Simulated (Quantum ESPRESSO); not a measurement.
# FeB2 (P6/mmm) in Quantum ESPRESSO: reference runs, part 2 of 2

Quantum ESPRESSO 7.5. Earlier steps stand in the parts before.

## 8. Single point, PBEsol, collinear spin, ferromagnetic start, 8.45 Å³/atom

pw.in

```
&CONTROL
  calculation = 'scf'
  prefix = 'pwscf'
  outdir = './tmp'
  pseudo_dir = './pseudo'
  tprnfor = .true.
  tstress = .true.
  disk_io = 'nowf'
/
&SYSTEM
  ibrav = 0
  nat = 3
  ntyp = 2
  ecutwfc = 56
  ecutrho = 448
  nbnd = 21
  occupations = 'smearing'
  smearing = 'fd'
  degauss = 0.00367493
  nspin = 2
  starting_magnetization(1) = 0.1875
  starting_magnetization(2) = 0
/
&ELECTRONS
  conv_thr = 6d-10
  electron_maxstep = 120
  mixing_beta = 0.3
/
ATOMIC_SPECIES
Fe    55.8450 fe_pbesol_v1.5.uspp.F.UPF
B     10.8100 b_pbesol_v1.4.uspp.F.UPF
CELL_PARAMETERS angstrom
   3.0850703846    0.0000000000    0.0000000000
  -1.5425351923    2.6717493255    0.0000000000
   0.0000000000    0.0000000000    3.0749387906
ATOMIC_POSITIONS crystal
Fe     0.0000000000    0.0000000000    0.0000000000
B      0.6666666667    0.3333333333    0.5000000000
B      0.3333333333    0.6666666667    0.5000000000
K_POINTS automatic
10 10 9 0 0 0
```

On the command line:

```console
$ OMP_NUM_THREADS=1 mpirun -n 2 pw.x -nk 2 -in pw.in > pw.out
```

Wall time 33 s (2 MPI ranks of Arm Neoverse V2, shared host); peak memory 0.28 GiB.

Results (log left out):

```
Free energy                                           : -3577.0635 eV
Pressure                                              : -22.3 GPa
Band gap on the k mesh                                : none (metal or under the smearing width)
Net moment                                            : 2.57 μB per cell
Absolute moment                                       : 2.70 μB per cell
Site moments                                          : Fe +2.39; B +0.06 μB
Valence electrons inside the program's atomic spheres : Fe 14.09; B 1.37
```

Caveat: a cell with one magnetic atom can't hold antiferromagnetic order, which such compounds often take.

## 9. Single point, PBEsol, collinear spin, ferromagnetic start, 8.61 Å³/atom

pw.in: that of step 8 with these lines changed.

```diff
@@ -32,5 +32,5 @@
 CELL_PARAMETERS angstrom
-   3.0850703846    0.0000000000    0.0000000000
-  -1.5425351923    2.6717493255    0.0000000000
-   0.0000000000    0.0000000000    3.0749387906
+   3.1047210443    0.0000000000    0.0000000000
+  -1.5523605221    2.6887672960    0.0000000000
+   0.0000000000    0.0000000000    3.0945249161
 ATOMIC_POSITIONS crystal
```

Potentials or basis: GBRV 1.5 PBEsol.

On the command line:

```console
$ OMP_NUM_THREADS=1 mpirun -n 2 pw.x -nk 2 -in pw.in > pw.out
```

Run time: 33 s. Hardware: 2 MPI ranks of Arm Neoverse V2, shared host; peak memory 0.28 GiB.

It converged, with:

| Item | Value |
| --- | --- |
| Free energy | -3576.9922 eV |
| Pressure | -24.8 GPa |
| Band gap on the k mesh | none (metal or under the smearing width) |
| Net moment | 2.63 μB per cell |
| Absolute moment | 2.77 μB per cell |
| Site moments | Fe +2.45; B +0.06 μB |
| Valence electrons inside the program's atomic spheres | Fe 14.10; B 1.38 |

Caveat: a cell with one magnetic atom can't hold antiferromagnetic order, which such compounds often take.

## 10. Equation of state, PBEsol, collinear spin, ferromagnetic start

No new run: the results of the series are fitted here.

What came out:

- Equilibrium volume: outside the volumes run

Energy against volume, from the lowest point:
```tsv
volume (Å³/atom)	energy (meV/atom)
7.636	0.00
7.799	11.58
7.961	25.16
8.123	40.83
8.286	59.06
8.448	80.11
8.611	103.90
```

## 11. Single point, PBEsol, collinear spin, ferromagnetic start (atoms moved at random, drawn with an rms of 0.05 Å)

pw.in: that of step 9 with these lines changed.

```diff
@@ -32,9 +32,9 @@
 CELL_PARAMETERS angstrom
-   3.1047210443    0.0000000000    0.0000000000
-  -1.5523605221    2.6887672960    0.0000000000
-   0.0000000000    0.0000000000    3.0945249161
+   3.0450000000    0.0000000000    0.0000000000
+  -1.5225000000    2.6370473545    0.0000000000
+   0.0000000000    0.0000000000    3.0350000000
 ATOMIC_POSITIONS crystal
-Fe     0.0000000000    0.0000000000    0.0000000000
-B      0.6666666667    0.3333333333    0.5000000000
-B      0.3333333333    0.6666666667    0.5000000000
+Fe     0.0108540000    0.0080300000   -0.0035460000
+B      0.6498910000    0.3239620000    0.5025760000
+B      0.3355090000    0.6803250000    0.5081370000
 K_POINTS automatic
```

On the command line:

```console
$ OMP_NUM_THREADS=1 mpirun -n 2 pw.x -nk 2 -in pw.in > pw.out
```

Wall time 3.1 min (2 MPI ranks of Arm Neoverse V2, shared host); peak memory 0.54 GiB.

The run converged. Its results:

```yaml
Free_energy: -3577.1546 eV
Pressure: -16.3 GPa
Largest_force: 0.668 eV/Å
Band_gap_on_the_k_mesh: none (metal or under the smearing width)
Net_moment: 2.34 μB per cell
Absolute_moment: 2.46 μB per cell
Site_moments: Fe +2.16; B +0.04 μB
Valence_electrons_inside_the_program's_atomic_spheres: Fe 13.91; B 1.23
```

Forces in eV/Å, atoms in the order of the input:
```
Fe  -0.174 -0.048  0.176
B    0.215  0.632 -0.007
B   -0.042 -0.584 -0.169
```

Stress tensor (GPa, compression positive):
```
-19.26  -0.22  -0.25
 -0.22 -15.63  -0.05
 -0.25  -0.05 -14.05
```

Levels at points of the mesh, in eV from the Fermi level:
Spin up:
| k point | band 8 | band 9 | band 10 | band 11 | band 12 | band 13 | band 14 | band 15 | band 16 | band 17 |
| --- | --- | --- | --- | --- | --- | --- | --- | --- | --- | --- |
| (0.00, 0.00, 0.00) | -4.29 | -2.55 | -2.42 | -2.24 | 0.62 | 1.27 | 4.09 | 5.11 | 6.73 | 6.74 |
| (0.00, -0.50, 0.00) | -4.32 | -3.85 | -2.68 | -2.12 | -1.72 | 3.28 | 4.28 | 5.49 | 7.53 | 10.09 |
| (0.50, -0.50, 0.00) | -4.44 | -4.02 | -2.64 | -2.13 | -1.73 | 3.75 | 4.09 | 5.42 | 7.46 | 10.47 |
| (-0.50, 0.00, 0.00) | -4.49 | -4.19 | -2.62 | -2.13 | -1.74 | 3.85 | 4.15 | 5.45 | 7.43 | 10.65 |
Spin down:
| k point | band 7 | band 8 | band 9 | band 10 | band 11 | band 12 | band 13 | band 14 |
| --- | --- | --- | --- | --- | --- | --- | --- | --- |
| (0.00, 0.00, 0.00) | -3.07 | -2.63 | -2.21 | -0.39 | -0.34 | 2.06 | 2.47 | 4.33 |
| (0.00, -0.50, 0.00) | -3.76 | -3.07 | -2.75 | -0.66 | 0.16 | 0.66 | 3.31 | 5.20 |
| (0.50, -0.50, 0.00) | -3.86 | -3.23 | -2.82 | -0.63 | 0.19 | 0.64 | 3.78 | 5.06 |
| (-0.50, 0.00, 0.00) | -3.93 | -3.30 | -2.87 | -0.60 | 0.21 | 0.63 | 4.01 | 5.01 |

Caveat: a cell with one magnetic atom can't hold antiferromagnetic order, which such compounds often take.

## 12. The runs side by side

| task | cell | gap on the mesh (eV) | pressure (GPa) | moment (μB) |
| --- | --- | --- | --- | --- |
| single point | as given | none | -16.7 | 2.39 |
| equation of state | as given | - | - | - |
| single point | atoms moved at random, drawn with an rms of 0.05 Å | none | -16.3 | 2.34 |

Alike in all rows: level PBEsol; potentials or basis GBRV 1.5 PBEsol; spin collinear, ferromagnetic start; k mesh 10 × 10 × 9; cutoff (eV) 762; smearing fermi-dirac 0.05 eV.

Caveats: a cell with one magnetic atom can't hold antiferromagnetic order, which such compounds often take (some runs); so large a pressure means that the cell lies far from this level's equilibrium, or that cutoff or potentials fall short (some runs).

Absolute energies hang on the potentials; compare differences alone.
